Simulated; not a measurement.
# ZrTiS4: from a guess to a relaxed structure

The task: take a trial cell of ZrTiS4 to zero force and stress.

Program: an electronic-structure code. Level of theory: DFT PBE, scalar-relativistic, plane waves, PAW. These are calculated values, not measurements.

2 further runs of the same task are left out: 1 that didn't finish, 1 set aside as unsound or not needed.

**1. Starting point**

The structure is hexagonal, space group P6/mmm (No. 191). Conventional cell: a = 3.868 Å, b = 3.868 Å, c = 8.040 Å, α = 90.00°, β = 90.00°, γ = 120.00°. Zr (site symmetry 6/mmm) is surrounded by 12 S at 2.97 Å. Ti (site symmetry 6/mmm) is surrounded by 12 S at 3.04 Å. Around S (site symmetry 3m) lie 3 S at 2.23 Å and 3 Zr at 2.97 Å and 3 Ti at 3.04 Å.

Coordinates:

```
CELL_PARAMETERS angstrom
3.86758 0.00000 0.00000
-1.93379 3.34942 0.00000
0.00000 0.00000 8.03992
ATOMIC_POSITIONS crystal
Zr 0.00000 0.00000 0.50000
Ti 0.00000 0.00000 0.00000
S 0.33333 0.66667 0.74327
S 0.33333 0.66667 0.25673
S 0.66667 0.33333 0.74327
S 0.66667 0.33333 0.25673
```

A structure generator made this guess: species swapped into a database cell of TiVB4 (P6/mmm, No. 191), with Zr on the V sites and S on the B sites. Its size is a rough estimate.

**2. A first look at the guess**

Contents of input.yaml:

```yaml
crystal:
  lattice:
    - [3.86757616, 0.0, 0.0]
    - [-1.93378808, 3.34941921, 0.0]
    - [0.0, 0.0, 8.03991953]
  atoms:
    - { symbol: Zr, position: [0.0, 0.0, 0.5] }
    - { symbol: Ti, position: [0.0, 0.0, 0.0], spin: 1.0 }
    - { symbol: S, position: [0.33333333, 0.66666667, 0.74326992] }
    - { symbol: S, position: [0.33333333, 0.66666667, 0.25673008] }
    - { symbol: S, position: [0.66666667, 0.33333333, 0.74326992] }
    - { symbol: S, position: [0.66666667, 0.33333333, 0.25673008] }
basis:
  ecutwfc: 420
kpoints:
  mp_grid: { grid: [6, 6, 2] }
hamiltonian:
  xc: pbe
scf:
  occupations: { method: gaussian, width: 0.1 }
  lower_state_search: "off"
output:
  forces: true
  stress: true
  eigenvalues: true
  populations: true
magnetization:
  spin_polarized: true
```

Started as:

```sh
> dft run input.yaml --threads 1 --pin off --max-ram 2560MiB --backend cpu --events-out ev --progress --plain --runs-dir out
```

The program printed, shortened:

```text
Warning: RAYON_NUM_THREADS=1 ignored (pool sized by the plan → 1); use --threads N
[...]
Pseudopotentials: kind: paw
Pseudopotential: Zr, paw, valence charge 12, recommended cutoff 420 eV (normal), Zr.paw
Pseudopotential: Ti, paw, valence charge 12, recommended cutoff 420 eV (normal), Ti.paw
Pseudopotential: S, paw, valence charge 6, recommended cutoff 420 eV (normal), S.paw
Functional definition: PBE
[...]
Crystal: 6 atoms, lattice volume = 104.150 Å³
Basis set: ecut = 420 eV, 2055 PW (Γ), exchange–correlation on 54×54×108 points (8 copies of the dense FFT grid, shifted against one another)
Bands: 31, of which v1, the nominal top of the filled ones, is band 24 counted from 1 (23 counted from 0)
Symmetry: 24 space group operations
Space group: P6/mmm (ITA 191), of the structure as read, at distance tolerance 4.7e-5 Å
Magnetic group: BNS 191.233 (UNI 1463), of the structure as read, at distance tolerance 4.7e-5 Å
k-points: 14 of 72
[...]
Starting moments: Σ|m| = 1 μB on 1 of 6 sites
[...]
SCF iter   1: F=—  HF=-10291.910858 eV  |F-HF|=—  |Δ(HF+E_count)|=         —  Δρ=9.71e-2 (↑9.71e-2 ↓4.48e-2)  dr2=3.88e1  dr2_m=1.06e0  M=2.355 μB ∫|m|=2.473 μB  β_m=1.00  ethr=3.10e-3  ⟨swp⟩=5.9  Hψ=8182  notcnv=0
[...]
spin=Collinear: Kerker preconditioning applied to the charge; magnetization (m = ρ↑ − ρ↓) channel mixes plain (no charge-response kernel on spin).
[...]
Magnetization: 2.0360 μB (25.0180 up, 22.9820 down)
Absolute magnetization: 2.1979 μB (∫|ρ↑−ρ↓|, with the PAW one-centre terms)
Spin contamination: 0.1697 ħ² per cell (⟨S²⟩ above its minimum at these occupations)
Per-site moments (μB) at R_I (Å): [(0.09547213284839344, 1.2244705326033203), (1.588285662374708, 1.2543332542041499), (-0.008984188521095098, 0.9210902821492719), (-0.008984188521095076, 0.9210902821492719), (-0.008984188521095038, 0.9210902821492719), (-0.008984188521095065, 0.9210902821492719)]
Free energy (F): -10288.128586 eV
[...]
E sigma→0 (E₀):  -10288.106923 eV
Entropy (-TS):   -0.043328 eV (-7.221 meV/atom)
Fermi energy:    12.334878 eV
[...]
--- Forces (eV/Å), atoms counted from 1 ---
  atom   1  Zr     0.00000000    -0.00000000     0.00000000
  atom   2  Ti    -0.00000000    -0.00000000     0.00000000
  atom   3  S     -0.00000000    -0.00000000    -0.21557413
  atom   4  S      0.00000000    -0.00000000     0.21557413
  atom   5  S     -0.00000000     0.00000000    -0.21557413
  atom   6  S      0.00000000     0.00000000     0.21557413
[...]
--- Stress (GPa, compression-positive) ---
       21.550398       0.000000      -0.000000
       -0.000000      21.550398      -0.000000
       -0.000000      -0.000000     -22.006109
  P = ⅓ Tr σ = 7.0316 GPa (70.316 kbar)
--- Band table (eV; the first three rows and the last of 28) ---
[...]
--- Löwdin populations: 6 sites ---
  site symbol       q [e]    m [muB]
     0     Zr     11.5212     0.1590
     1     Ti     11.3697     1.9127
     2      S      6.0759    -0.0221
     3      S      6.0759    -0.0221
     4      S      6.0759    -0.0221
     5      S      6.0759    -0.0221
  spilling = 0.016784 (of n_electrons = 48.000000)
```

It took 26 s on 1 thread of AMD EPYC (Zen 3), shared host; peak memory 0.46 GiB.

Site by site:

```tsv
atom	moment in the atom's sphere (μB)	Löwdin electrons
Zr1	0.10	11.52
Ti2	1.59	11.37
S3	-0.01	6.08
S4	-0.01	6.08
S5	-0.01	6.08
S6	-0.01	6.08
```

The Löwdin counts miss 0.81 of the 48 electrons, which the atomic orbitals do not span, so they are no charges.

Read-out: pressure 7.0 GPa, largest force 0.22 eV/Å, gap on this mesh none (metal). A guess like this is first relaxed loosely on the coarse mesh.

**3. Rough relaxation on the coarse mesh**

Edit input.yaml of step 2 so:

```diff
@@ -28 +28,6 @@
   spin_polarized: true
+relax:
+  adjacent_minimum: "off"
+  f_tol: 0.04
+  max_steps: 70
+  cell: { stress_tol: 0.4 }
```

Started as:

```sh
> dft run input.yaml --threads 1 --pin off --max-ram 2560MiB --backend cpu --events-out ev --progress --plain --runs-dir out
```

The program printed:

```text
Warning: RAYON_NUM_THREADS=1 ignored (pool sized by the plan → 1); use --threads N
Engine: dft, x86_64-unknown-linux-gnu
[... 5 set-up lines as earlier in the session ...]
  parameter kappa = 0.804
  parameter beta = 0.06672455060314922
  exchange = pbe_x(kappa = kappa, mu = beta*pi^2/3)
  correlation = pbe_c(beta = beta)
Crystal: 6 atoms, lattice volume = 104.150 Å³
Basis set: ecut = 420 eV, 2055 PW (Γ), exchange–correlation on 54×54×108 points (8 copies of the dense FFT grid, shifted against one another)
Bands: 31, of which v1, the nominal top of the filled ones, is band 24 counted from 1 (23 counted from 0)
[... 2 set-up lines as earlier in the session ...]
Magnetic group: BNS 191.233 (UNI 1463), of the structure as read, at distance tolerance 4.7e-5 Å
k-points: 14 of 72
Non-local potential: Zr, projectors of the file, l = 0: 3, l = 1: 2, l = 2: 2, l = 3: 2
Non-local potential: Ti, projectors of the file, l = 0: 3, l = 1: 2, l = 2: 3, l = 3: 1
Non-local potential: S, projectors of the file, l = 0: 2, l = 1: 2, l = 2: 2
PAW form: soft (Blöchl's): semilocal exchange-correlation on the pseudo side does not see the compensation charge
PAW one-centre angular grid: Zr, 590 points (default); XC on 64 Gauss nodes
PAW one-centre angular grid: Ti, 590 points (default); XC on 64 Gauss nodes
PAW one-centre angular grid: S, 110 points (default); XC on 64 Gauss nodes
Initial density: superposition of atomic densities (chi_scale 0.1, normalization cell, long waves kept (reshape's long-wave potential 0.11 eV rms))
Starting moments: Σ|m| = 1 μB on 1 of 6 sites
Initial wavefunctions: pseudopotential atomic-orbital guess
Functional: x = pbe(κ = 0.804, μ = 0.2195149727645171), c = pbe(β = 0.06672455060314922)
SCF iter   1: F=—  HF=-10291.910858 eV  |F-HF|=—  |Δ(HF+E_count)|=         —  Δρ=9.71e-2 (↑9.71e-2 ↓4.48e-2)  dr2=3.88e1  dr2_m=1.06e0  M=2.355 μB ∫|m|=2.473 μB  β_m=1.00  ethr=3.10e-3  ⟨swp⟩=5.9  Hψ=8182  notcnv=0
automatic band count: the SCF goes on with 37 bands, as 31 were too few: the levels above may hold too much charge
preconditioner: auto → Kerker (q_TF=auto, 2.398 Å⁻¹)  [metal: Δε(μ)=0.008 eV  Ē_g=8.078 eV  σ=0.100 eV  W_gap=0.04  n_scr=24 (ndim 8)  ℏωp=20.6 eV  f_vac=0.000  D(μ)=10.34/eV (n_scr^D=136)]
spin=Collinear: Kerker preconditioning applied to the charge; magnetization (m = ρ↑ − ρ↓) channel mixes plain (no charge-response kernel on spin).
SCF iter   2: F=—  HF=-10289.486707 eV  |F-HF|=—  |Δ(HF+E_count)|=    2.42e0  Δρ=8.77e-2 (↑8.77e-2 ↓2.43e-2)  dr2=3.88e1  dr2_m=1.84e0  M=0.404 μB ∫|m|=0.701 μB  β_m=0.30  ethr=3.10e-3  ⟨swp⟩=3.0  Hψ=2388  notcnv=0  defer=106
SCF iter   3: F=—  HF=-10288.150132 eV  |F-HF|=—  |Δ(HF+E_count)|=    1.34e0  Δρ=1.00e-2 (↑8.71e-3 ↓1.00e-2)  dr2=9.69e-1  dr2_m=1.17e-2  M=1.693 μB ∫|m|=1.857 μB  β_m=1.00  ethr=3.10e-3  ⟨swp⟩=2.6  Hψ=2165  notcnv=0  defer=101
SCF iter   4: F=—  HF=-10288.131273 eV  |F-HF|=—  |Δ(HF+E_count)|=   1.89e-2  Δρ=5.47e-3 (↑5.47e-3 ↓4.89e-3)  dr2=1.94e-1  dr2_m=2.06e-3  M=1.795 μB ∫|m|=1.959 μB  β_m=1.00  ethr=2.02e-3  ⟨swp⟩=2.0  Hψ=1159  notcnv=0  defer=106
SCF iter   5: F=—  HF=-10288.140470 eV  |F-HF|=—  |Δ(HF+E_count)|=   9.20e-3  Δρ=1.31e-2 (↑1.31e-2 ↓3.26e-3)  dr2=7.10e-1  dr2_m=3.24e-2  M=1.561 μB ∫|m|=1.769 μB  β_m=0.30  ethr=4.04e-4  ⟨swp⟩=2.1  Hψ=1539  notcnv=0  defer=109
SCF iter   6: F=—  HF=-10288.125118 eV  |F-HF|=—  |Δ(HF+E_count)|=   1.54e-2  Δρ=7.96e-3 (↑7.96e-3 ↓1.76e-3)  dr2=1.28e-1  dr2_m=1.51e-2  M=1.935 μB ∫|m|=2.101 μB  β_m=1.00  ethr=4.04e-4  ⟨swp⟩=2.2  Hψ=1352  notcnv=0  defer=103
SCF iter   7: F=—  HF=-10288.118360 eV  |F-HF|=—  |Δ(HF+E_count)|=   6.76e-3  Δρ=1.91e-3 (↑1.91e-3 ↓1.49e-3)  dr2=6.51e-3  dr2_m=1.94e-3  M=1.907 μB ∫|m|=2.078 μB  β_m=0.30  ethr=2.66e-4  ⟨swp⟩=2.1  Hψ=1250  notcnv=0  defer=101
SCF iter   8: F=—  HF=-10288.123018 eV  |F-HF|=—  |Δ(HF+E_count)|=   4.66e-3  Δρ=9.50e-4 (↑9.50e-4 ↓6.21e-4)  dr2=6.36e-4  dr2_m=5.25e-4  M=1.932 μB ∫|m|=2.100 μB  β_m=1.00  ethr=1.36e-5  ⟨swp⟩=2.2  Hψ=1675  notcnv=0  defer=101
SCF iter   9: F=—  HF=-10288.126809 eV  |F-HF|=—  |Δ(HF+E_count)|=   3.79e-3  Δρ=2.14e-3 (↑2.14e-3 ↓4.93e-4)  dr2=1.30e-2  dr2_m=1.18e-3  M=2.000 μB ∫|m|=2.164 μB  β_m=1.00  ethr=1.33e-6  ⟨swp⟩=2.0  Hψ=1622  notcnv=0  defer=101
SCF iter  10: F=—  HF=-10288.126937 eV  |F-HF|=—  |Δ(HF+E_count)|=   1.28e-4  Δρ=6.08e-4 (↑6.08e-4 ↓5.40e-4)  dr2=3.33e-3  dr2_m=3.26e-5  M=2.015 μB ∫|m|=2.178 μB  β_m=1.00  ethr=1.33e-6  ⟨swp⟩=2.0  Hψ=1134  notcnv=0  defer=101
SCF iter  11: F=—  HF=-10288.127744 eV  |F-HF|=—  |Δ(HF+E_count)|=   8.06e-4  Δρ=2.76e-4 (↑2.66e-4 ↓2.76e-4)  dr2=9.12e-6  dr2_m=6.79e-5  M=2.012 μB ∫|m|=2.175 μB  β_m=0.30  ethr=1.33e-6  ⟨swp⟩=1.9  Hψ=1026  notcnv=0  defer=101
Mixer restart at iter 11: flushing history
spin-set hold released at iteration 11 (site moments contracting): the magnetisation degrees of freedom join the quasi-Newton model from the next iteration; the mixer history was flushed
SCF iter  12: F=—  HF=-10288.128153 eV  |F-HF|=—  |Δ(HF+E_count)|=   4.10e-4  Δρ=1.79e-4 (↑1.58e-4 ↓1.79e-4)  dr2=1.08e-5  dr2_m=2.54e-5  M=2.015 μB ∫|m|=2.178 μB  β_m=0.65  ethr=1.90e-8  ⟨swp⟩=2.0  Hψ=1695  notcnv=0  defer=102
SCF iter  13: F=—  HF=-10288.128583 eV  |F-HF|=—  |Δ(HF+E_count)|=   4.29e-4  Δρ=1.94e-4 (↑1.94e-4 ↓7.96e-5)  dr2=1.73e-4  dr2_m=5.54e-6  M=2.021 μB ∫|m|=2.184 μB  β_m=0.53  ethr=1.90e-8  ⟨swp⟩=2.0  Hψ=1642  notcnv=0  defer=102
SCF iter  14: F=—  HF=-10288.128581 eV  |F-HF|=—  |Δ(HF+E_count)|=   1.85e-6  Δρ=2.32e-4 (↑2.32e-4 ↓8.38e-5)  dr2=1.16e-4  dr2_m=2.01e-5  M=2.029 μB ∫|m|=2.191 μB  β_m=0.76  ethr=1.90e-8  ⟨swp⟩=2.0  Hψ=1634  notcnv=0  defer=102
SCF iter  15: F=—  HF=-10288.128584 eV  |F-HF|=—  |Δ(HF+E_count)|=   3.49e-6  Δρ=8.61e-5 (↑8.61e-5 ↓4.47e-5)  dr2=1.27e-5  dr2_m=3.55e-6  M=2.031 μB ∫|m|=2.193 μB  β_m=0.88  ethr=1.90e-8  ⟨swp⟩=2.1  Hψ=1273  notcnv=0  defer=102
SCF iter  16: F=—  HF=-10288.128586 eV  |F-HF|=—  |Δ(HF+E_count)|=   1.60e-6  Δρ=3.96e-5 (↑3.96e-5 ↓1.80e-5)  dr2=3.63e-6  dr2_m=6.16e-7  M=2.034 μB ∫|m|=2.196 μB  β_m=0.73  ethr=1.90e-8  ⟨swp⟩=2.0  Hψ=1190  notcnv=0  defer=102
SCF iter  17: F=—  HF=-10288.128586 eV  |F-HF|=—  |Δ(HF+E_count)|=   4.12e-7  Δρ=9.99e-6 (↑9.99e-6 ↓5.58e-6)  dr2=2.99e-7  dr2_m=3.99e-8  M=2.035 μB ∫|m|=2.197 μB  β_m=0.77  ethr=7.55e-9  ⟨swp⟩=1.5  Hψ=953  notcnv=0  defer=102
iter 18 did not close the SCF: its close was put off for a magnetic moment that had not settled (scf_convergence_deferred on its scf_iter line)
SCF iter  18: F=-10288.128586 eV  HF=-10288.128586 eV  |F-HF|=8.07e-8  |Δ(HF+E_count)|=   6.80e-8  Δρ=5.93e-6 (↑5.93e-6 ↓7.45e-7)  dr2=8.87e-8  dr2_m=8.75e-9  M=2.036 μB ∫|m|=2.197 μB  β_m=0.77  ethr=2.08e-10  ⟨swp⟩=9.6  Hψ=4182  notcnv=0
iter 19 did not close the SCF: its close was put off until two iterations running show no level that it waits for move by more than its bar (scf_convergence_deferred on its scf_iter line)
SCF iter  19: F=-10288.128586 eV  HF=-10288.128586 eV  |F-HF|=1.34e-8  |Δ(HF+E_count)|=  1.15e-10  Δρ=2.16e-6 (↑2.16e-6 ↓3.57e-7)  dr2=1.49e-8  dr2_m=1.23e-9  M=2.036 μB ∫|m|=2.197 μB  β_m=0.81  ethr=1.85e-10  ⟨swp⟩=1.9  Hψ=2283  notcnv=0
SCF iter  20: F=-10288.128586 eV  HF=-10288.128586 eV  |F-HF|=8.15e-10  |Δ(HF+E_count)|=  2.22e-10  Δρ=7.02e-7 (↑7.02e-7 ↓1.41e-7)  dr2=1.02e-9  dr2_m=1.37e-10  M=2.036 μB ∫|m|=2.197 μB  ethr=3.10e-11  ⟨swp⟩=1.4  Hψ=2094  notcnv=0
SCF 1 converged in 20 iterations: F = -10288.128586 eV  dr2 = 1.02e-9
relax step   1: F+E_penalty+E_count = -10288.12858648 eV  Δ(F+E_penalty+E_count) = +0.000e0 eV  max|allowed force component| = 2.156e-1 eV/Å  Δτ_max = 0.0000 Å  P = +7.032 GPa  Ω = 104.150 Å³  (20 SCF iters, dr2 threshold 1.00e-7 eV, accepted)
[... from here on, the SCF cycles and remarks between the steps are left out ...]
relax step   2: F+E_penalty+E_count = -10289.58797770 eV  Δ(F+E_penalty+E_count) = -1.459e0 eV  max|allowed force component| = 8.373e-2 eV/Å  Δτ_max = 0.0162 Å  P = +4.337 GPa  Ω = 104.529 Å³  energy of the carried Pulay correction = -4.508e-5 eV  (16 SCF iters, dr2 threshold 6.00e-7 eV, accepted)
relax step   3: F+E_penalty+E_count = -10290.88326423 eV  Δ(F+E_penalty+E_count) = -1.295e0 eV  max|allowed force component| = 6.485e-2 eV/Å  Δτ_max = 0.0057 Å  P = +2.298 GPa  Ω = 103.657 Å³  energy of the carried Pulay correction = +5.898e-5 eV  (10 SCF iters, dr2 threshold 6.00e-7 eV, accepted)
relax step   4: F+E_penalty+E_count = -10291.92757101 eV  Δ(F+E_penalty+E_count) = -1.044e0 eV  max|allowed force component| = 2.209e-1 eV/Å  Δτ_max = 0.0113 Å  P = +0.789 GPa  Ω = 102.008 Å³  energy of the carried Pulay correction = +2.579e-4 eV  (10 SCF iters, dr2 threshold 6.00e-7 eV, accepted)
relax step   5: F+E_penalty+E_count = -10292.63594663 eV  Δ(F+E_penalty+E_count) = -7.084e-1 eV  max|allowed force component| = 2.727e-1 eV/Å  Δτ_max = 0.0305 Å  P = +1.113 GPa  Ω = 99.256 Å³  energy of the carried Pulay correction = +5.973e-4 eV  (9 SCF iters, dr2 threshold 6.00e-7 eV, accepted)
relax step   6: F+E_penalty+E_count = -10292.90777430 eV  Δ(F+E_penalty+E_count) = -2.718e-1 eV  max|allowed force component| = 1.546e-1 eV/Å  Δτ_max = 0.0765 Å  P = -2.861 GPa  Ω = 102.101 Å³  energy of the carried Pulay correction = +2.467e-4 eV  (9 SCF iters, dr2 threshold 6.00e-7 eV, accepted)
relax step   7: F+E_penalty+E_count = -10292.94144437 eV  Δ(F+E_penalty+E_count) = -3.367e-2 eV  max|allowed force component| = 4.462e-4 eV/Å  Δτ_max = 0.0210 Å  P = +0.705 GPa  Ω = 98.644 Å³  energy of the carried Pulay correction = +6.740e-4 eV  (9 SCF iters, dr2 threshold 6.00e-7 eV, accepted)
relax step   8: F+E_penalty+E_count = -10292.94359276 eV  Δ(F+E_penalty+E_count) = -2.148e-3 eV  max|allowed force component| = 2.418e-2 eV/Å  Δτ_max = 0.0049 Å  P = +0.003 GPa  Ω = 99.299 Å³  energy of the carried Pulay correction = +5.920e-4 eV  (8 SCF iters, dr2 threshold 6.00e-7 eV, accepted)
relax step   9: F+E_penalty+E_count = -10292.95478652 eV  Δ(F+E_penalty+E_count) = -1.119e-2 eV  max|allowed force component| = 2.371e-2 eV/Å  Δτ_max = 0.0000 Å  P = +0.191 GPa  Ω = 99.299 Å³  stress off target by 3.77e-1 GPa  SCF on the basis re-selected at this cell (its energy is not comparable with the rows above)  (7 SCF iters)
basis re-selected at this cell: Δ(F+E_penalty+E_count) = -1.119e-2 eV, ΔP = +0.188 GPa vs the last step (what re-selecting the basis moved, of the pressure what is left beyond the Pulay correction that the steps carried, after the strain that the cell walked since its last selection, with what the two solves' SCF thresholds leave and, on support functions, any second-order correction that the steps lacked; it is no measure of the basis error at this ecutwfc). The dense FFT grid was sized anew with the basis: this SCF ran on 30×30×45 points, the steps before it on 27×27×54, so part of this shift can come from that change (see relax.cell in the input reference). This SCF's stress stands 3.77e-1 GPa from its target on what of the cell is left free (relax.cell.stress_tol is 4.00e-1 GPa) and its largest allowed force component is 2.37e-2 eV/Å (relax.f_tol is 4.00e-2 eV/Å): within both
SCF converged after 7 iterations
Magnetization: 0.7710 μB (24.3855 up, 23.6145 down)
Absolute magnetization: 0.9507 μB (∫|ρ↑−ρ↓|, with the PAW one-centre terms)
Spin contamination: 0.0419 ħ² per cell (⟨S²⟩ above its minimum at these occupations)
Per-site moments (μB) at R_I (Å): [(-0.026009826630866078, 1.2122046555273462), (0.7235373689642037, 1.2069128616317213), (-0.011538935339560958, 1.0346857859181744), (-0.011538935339560958, 1.0346857859181744), (-0.011538935339560963, 1.0346857859181744), (-0.011538935339560963, 1.0346857859181744)]
Free energy (F): -10292.954787 eV
Harris-Foulkes:  -10292.954787 eV  (|F-HF|=4.22e-10)
Internal energy: -10292.942069 eV  (E = F + TS)
E sigma→0 (E₀):  -10292.948428 eV
Entropy (-TS):   -0.012717 eV (-2.120 meV/atom)
Fermi energy:    12.453174 eV
--- Per-component energies (eV) ---
  E_band       = -190.040905
  E_kinetic    = 1031.619988
  E_local      = -1806.206757  (includes V_loc(G=0)·N_el)
  E_nonlocal   = 206.561790
  E_hartree    = 656.789244
  E_xc         = -648.699362
  E_vxc        = -664.460065  (∫ρ·V_xc dr)
  E_paw        = -6402.693897  (= ΣΔE_a)
  E_vpaw       = -271.135038  (= ΣTr[D̂ρ^β])
  E_aug_tail   = 0.000155  (compensation charges beyond the density's cutoff)
  E_ewald      = -3330.313230
  E_smearing   = -0.012717  (= −TS)
  E_closure    = -0.000000  (closes the sum)
  Σ components = -10292.954787   (vs F -10292.954787, Δ=0.00e0)
--- Forces (eV/Å), atoms counted from 1 ---
  atom   1  Zr     0.00000000     0.00000000     0.00000000
  atom   2  Ti    -0.00000000     0.00000000     0.00000000
  atom   3  S      0.00000000     0.00000000     0.02370781
  atom   4  S     -0.00000000     0.00000000    -0.02370781
  atom   5  S      0.00000000    -0.00000000     0.02370781
  atom   6  S     -0.00000000    -0.00000000    -0.02370781
  max |Σ_I F_I| component: 3.24e-17 eV/Å
--- Stress (GPa, compression-positive) ---
        0.098693       0.000000       0.000000
        0.000000       0.098693      -0.000000
        0.000000      -0.000000       0.376920
  P = ⅓ Tr σ = 0.1914 GPa (1.914 kbar)
--- Band table (eV; the first three rows and the last of 28) ---
  k-point 0 ↑: bands = ["-45.5843", "-37.6560", "-21.8904", "-21.8904", "-21.7561", "-15.6602", "-15.6602", "-15.6150", "-4.0697", "-2.6628", "1.3494", "2.5300", "4.5089", "5.6630", "5.6630", "7.1501", "7.1501", "8.8553", "8.8553", "9.4716", "10.1337", "10.1337", "10.2096", "10.4224", "11.7056", "11.7056", "13.7265", "13.7481", "13.7481", "14.3238", "14.3238", "14.9981", "15.5123", "16.5537", "16.5537", "17.3900", "19.8062"]
[... 3 lines left out ...]
--- Relaxed structure (8 steps of the walk, 8 accepted, 1 SCFs on fresh bases) ---
  F+E_penalty+E_count = -10292.95478652 eV   max|allowed force component| = 2.371e-2 eV/Å   (the final SCF, on the basis selected at the relaxed cell)
  cell:  # Å, volume = 99.2985 Å³
    - [4.344553578374819, 5.2772144703995895e-34, 1.2665314728959012e-33]
    - [-2.1722767891874093, 3.76249376697518, -7.506036696153741e-18]
    - [2.6328663473957993e-33, -1.8017431465576862e-17, 6.074659034578618]
  atoms:
    - { symbol: Zr, position: [-1.925929944387236e-34, -3.851859888774472e-34, 0.5] }
    - { symbol: Ti, position: [-5.494873608283801e-35, -4.851597515130228e-35, -3.596063098027896e-20] }
    - { symbol: S, position: [0.3333333333333334, 0.6666666666666669, 0.7520387696915064] }
    - { symbol: S, position: [0.3333333333333334, 0.6666666666666669, 0.24796123030849385] }
    - { symbol: S, position: [0.6666666666666667, 0.3333333333333334, 0.7520387696915064] }
    - { symbol: S, position: [0.6666666666666667, 0.3333333333333334, 0.24796123030849385] }
--- Löwdin populations: 6 sites ---
  site symbol       q [e]    m [muB]
     0     Zr     11.4086    -0.0392
     1     Ti     11.2914     0.8629
     2      S      6.1976    -0.0178
     3      S      6.1976    -0.0178
     4      S      6.1976    -0.0178
     5      S      6.1976    -0.0178
  spilling = 0.010614 (of n_electrons = 48.000000)
```

It took 2.5 min on 1 thread of AMD EPYC (Zen 3), shared host; peak memory 0.49 GiB.

The steps of the relaxation:

```csv
step,energy from step 1 (eV/cell),largest force component (eV/Å),pressure (GPa),volume (Å³)
1,0.0000,0.2156,7.03,104.15
2,-1.4594,0.0837,4.34,104.53
3,-2.7547,0.0648,2.30,103.66
4,-3.7990,0.2209,0.79,102.01
5,-4.5074,0.2727,1.11,99.26
6,-4.7792,0.1546,-2.86,102.10
7,-4.8129,0.0004,0.70,98.64
8,-4.8150,0.0242,0.00,99.30
9,-4.8262,0.0237,0.19,99.30
```

Step 1 is the start. Step 9 repeats the geometry before it on a plane-wave basis chosen anew for that cell, so its energy need not be comparable with the rows above.

|  | before | after | change |
| --- | --- | --- | --- |
| a (Å) | 3.868 | 4.345 | +12.3 % |
| b (Å) | 3.868 | 4.345 | +12.3 % |
| c (Å) | 8.040 | 6.075 | -24.4 % |
| volume (Å³/atom) | 17.36 | 16.55 | -4.7 % |
| shortest distance (Å) | 2.233 | 2.508 | +12.3 % |
| space group (0.01 Å) | P6/mmm | P6/mmm | same |

Forces and stress were held to the start's 24 operations: a distortion of lower symmetry was not tested.

Site by site:

```tsv
atom	moment in the atom's sphere (μB)	Löwdin electrons
Zr1	-0.03	11.41
Ti2	0.72	11.29
S3	-0.01	6.20
S4	-0.01	6.20
S5	-0.01	6.20
S6	-0.01	6.20
```

The Löwdin counts miss 0.51 of the 48 electrons, which the atomic orbitals do not span, so they are no charges.

[end of part 1 of 2]
